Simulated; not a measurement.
## Molecular dynamics of Li₇Ti₂Te₆O₂₄, charge -1

input.yaml

```yaml
accuracy: low
crystal:
  lattice:
    - [-0.342043, 8.905787, 5.253585]
    - [4.774188, 0.0, 5.253585]
    - [5.116231, 8.905787, 0.0]
  atoms:
    - { symbol: Li, position: [0.11556622, 0.92619636, 0.18387528] }
    - { symbol: Li, position: [0.75622377, 0.14599318, 0.40013141] }
    - { symbol: Li, position: [0.6702705, 0.81309234, 0.02455876] }
    - { symbol: Li, position: [0.45007674, 0.08720384, 0.46071131] }
    - { symbol: Ti, position: [0.4525738, 0.52943981, 0.46604271] }
    - { symbol: Te, position: [0.04520868, 0.89356624, 0.57408163] }
    - { symbol: Te, position: [0.28486283, 0.17202407, 0.82493683] }
    - { symbol: Te, position: [0.19276623, 0.26063913, 0.26914203] }
    - { symbol: O, position: [0.3278143, 0.7795509, 0.43883752] }
    - { symbol: O, position: [0.16657589, 0.95087761, 0.30739175] }
    - { symbol: O, position: [0.02429421, 0.11301883, 0.0557962] }
    - { symbol: O, position: [0.11926058, 0.14430751, 0.52407115] }
    - { symbol: O, position: [0.20693071, 0.05624387, 0.74613727] }
    - { symbol: O, position: [0.84725988, 0.46825402, 0.45086368] }
    - { symbol: O, position: [0.34406261, 0.26552302, 0.94108871] }
    - { symbol: O, position: [0.69333549, 0.95677128, 0.24326114] }
    - { symbol: O, position: [0.46716885, 0.11869414, 0.13948394] }
    - { symbol: O, position: [0.02950136, 0.67035781, 0.07543968] }
    - { symbol: O, position: [0.29408625, 0.49815228, 0.22378802] }
    - { symbol: O, position: [0.54076634, 0.29757644, 0.29485982] }
    - { symbol: Li, position: [0.60404799, 0.22147907, 0.82015276] }
    - { symbol: Li, position: [0.33138497, 0.64286295, 0.8746282] }
    - { symbol: Li, position: [1.03312058, 0.3938736, 0.75207777] }
    - { symbol: Ti, position: [0.94495379, -0.04311933, 0.96733579] }
    - { symbol: Te, position: [0.56495067, 0.36637639, 0.07743996] }
    - { symbol: Te, position: [0.78121412, 0.68290336, 0.32505293] }
    - { symbol: Te, position: [0.66307572, 0.73091095, 0.74123577] }
    - { symbol: O, position: [0.84483046, 0.1917711, 0.89425608] }
    - { symbol: O, position: [0.5464121, 0.44510107, 0.89447941] }
    - { symbol: O, position: [0.5145421, 0.59473847, 0.57883803] }
    - { symbol: O, position: [0.66082179, 0.63233073, 0.96364787] }
    - { symbol: O, position: [0.71381493, 0.57987253, 0.21960945] }
    - { symbol: O, position: [0.39051911, 0.88436207, 0.88804929] }
    - { symbol: O, position: [0.793901, 0.84935435, 0.4253269] }
    - { symbol: O, position: [0.20946478, 0.41830612, 0.733215] }
    - { symbol: O, position: [0.96572336, 0.65933988, 0.61060809] }
    - { symbol: O, position: [0.51728825, 0.18628298, 0.58895926] }
    - { symbol: O, position: [0.76669708, 0.00961731, 0.71532786] }
    - { symbol: O, position: [0.99147396, 0.7870564, 0.825182] }
total_charge: -1
basis:
  ecutwfc: 420.0
kpoints:
  mp_grid: { grid: [1, 2, 1] }
hamiltonian:
  xc: pbe
scf:
  occupations: { method: fermi_dirac, width: 0.05 }
  lower_state_search: "off"
md:
  timestep: 1
  n_steps: 400
  ensemble: nvt_langevin
  temperature: 2400.0
  initial_velocities: maxwell_boltzmann
  seed: 643515
  friction: 0.005
```

Command:

```bash
$ dft run input.yaml --threads 2 --pin off --max-ram 5120MiB --backend cpu --events-out ev --progress --plain --runs-dir out
```

It goes on from the last frame of an earlier run, with new velocities.

Output, in part (step lines):

```
md step     0: t =     0.00 fs  T =  2338.5 K  F+E_penalty+E_count = -61918.00105531 eV  E_kin = 11.788512 eV  (14 SCF iters)
md step     1: t =     1.00 fs  T =  2342.2 K  F+E_penalty+E_count = -61917.85066404 eV  E_kin = 11.807133 eV  (11 SCF iters)
md step     2: t =     2.00 fs  T =  2361.4 K  F+E_penalty+E_count = -61917.65812656 eV  E_kin = 11.904286 eV  (11 SCF iters)
md step     3: t =     3.00 fs  T =  2226.2 K  F+E_penalty+E_count = -61917.42438321 eV  E_kin = 11.222804 eV  (11 SCF iters)
md step     4: t =     4.00 fs  T =  2175.9 K  F+E_penalty+E_count = -61917.17260991 eV  E_kin = 10.969062 eV  (11 SCF iters)
md step     5: t =     5.00 fs  T =  2210.0 K  F+E_penalty+E_count = -61916.92258968 eV  E_kin = 11.140802 eV  (8 SCF iters)
md step     6: t =     6.00 fs  T =  2160.3 K  F+E_penalty+E_count = -61916.66783554 eV  E_kin = 10.890567 eV  (7 SCF iters)
md step     7: t =     7.00 fs  T =  2187.1 K  F+E_penalty+E_count = -61916.40616261 eV  E_kin = 11.025709 eV  (8 SCF iters)
[... lines left out ...]
```

The steps, from the saved trajectory:

| time (fs) | T (K) | potential energy less start (eV) |
| --- | --- | --- |
| 0 | 2338 | 0.000 |
| 13 | 1942 | 3.011 |
| 26 | 2315 | 1.505 |
| 39 | 2109 | 1.796 |
| 52 | 1974 | 2.847 |
| 65 | 2042 | 3.402 |
| 78 | 2182 | 2.404 |
| 91 | 2204 | 2.419 |
| 104 | 1932 | 4.274 |
| 117 | 2114 | 4.145 |
| 130 | 2041 | 4.843 |
| 143 | 2520 | 3.264 |
| 156 | 2119 | 5.301 |
| 169 | 2424 | 4.482 |
| 182 | 2293 | 4.325 |
| 195 | 1777 | 4.923 |
| 208 | 1804 | 4.139 |
| 221 | 1835 | 4.863 |
| 234 | 2961 | 0.659 |
| 247 | 2053 | 4.738 |
| 260 | 2029 | 5.073 |
| 273 | 2008 | 3.649 |
| 286 | 2368 | 1.786 |
| 299 | 2125 | 2.569 |
| 312 | 2208 | 2.204 |
| 325 | 2051 | 3.913 |
| 338 | 2656 | 1.242 |
| 351 | 2253 | 1.943 |
| 364 | 2007 | 2.819 |
| 377 | 2332 | 1.564 |
| 390 | 2227 | 2.111 |

The run went to its last step. A run of 0.4 ps of so small a system gives no equilibrium averages. Limits of this set-up: coarse k mesh, no spin, though dangling bonds at a vacancy may carry it, a small cell, in which the defect meets its images, low accuracy level, charged cell in a uniform background, uncorrected.

Mean squared displacements from the first frame to the last, about the centre of mass: Li 1.30 Å², Ti 0.17 Å², Te 0.10 Å², O 0.28 Å².

Last frame:

```xyz
39
Lattice="-0.3420 8.9058 5.2536 4.7742 0.0000 5.2536 5.1162 8.9058 0.0000" Properties=species:S:1:pos:R:3
Li 4.579 4.185 4.877
Li 2.385 11.394 4.840
Li 4.976 6.891 6.968
Li 3.276 8.877 2.610
Ti 4.957 8.802 4.720
Te 7.357 6.211 4.847
Te 5.581 10.203 1.988
Te 2.455 4.505 2.170
O 6.240 7.415 5.504
O 6.095 5.094 5.766
O 1.537 1.139 0.424
O 3.689 5.428 1.070
O 4.528 9.204 0.933
O 3.882 11.757 6.325
O 6.492 11.392 3.158
O 6.117 8.954 8.607
O 1.241 6.246 3.117
O 3.956 1.251 3.785
O 3.512 4.857 3.760
O 3.655 7.423 4.204
Li 4.792 12.611 5.241
Li 7.622 10.944 4.605
Li 7.138 17.044 7.499
Ti 5.205 17.586 4.674
Te 2.320 6.220 4.639
Te 4.676 10.267 7.522
Te 7.481 13.044 7.346
O 5.834 16.187 5.683
O 6.482 13.358 5.425
O 6.030 9.738 6.130
O 8.418 14.868 6.106
O 4.104 8.648 6.421
O 9.429 11.849 6.454
O 6.193 11.782 8.137
O 6.223 8.679 2.969
O 6.214 14.842 8.184
O 4.189 9.980 3.481
O 3.402 13.447 4.397
O 8.258 16.214 9.164
```

Run time: 12 min on 2 threads of AMD EPYC 9R45 96-Core Processor (Zen 5), on a shared host, peak memory 1.4 GiB.
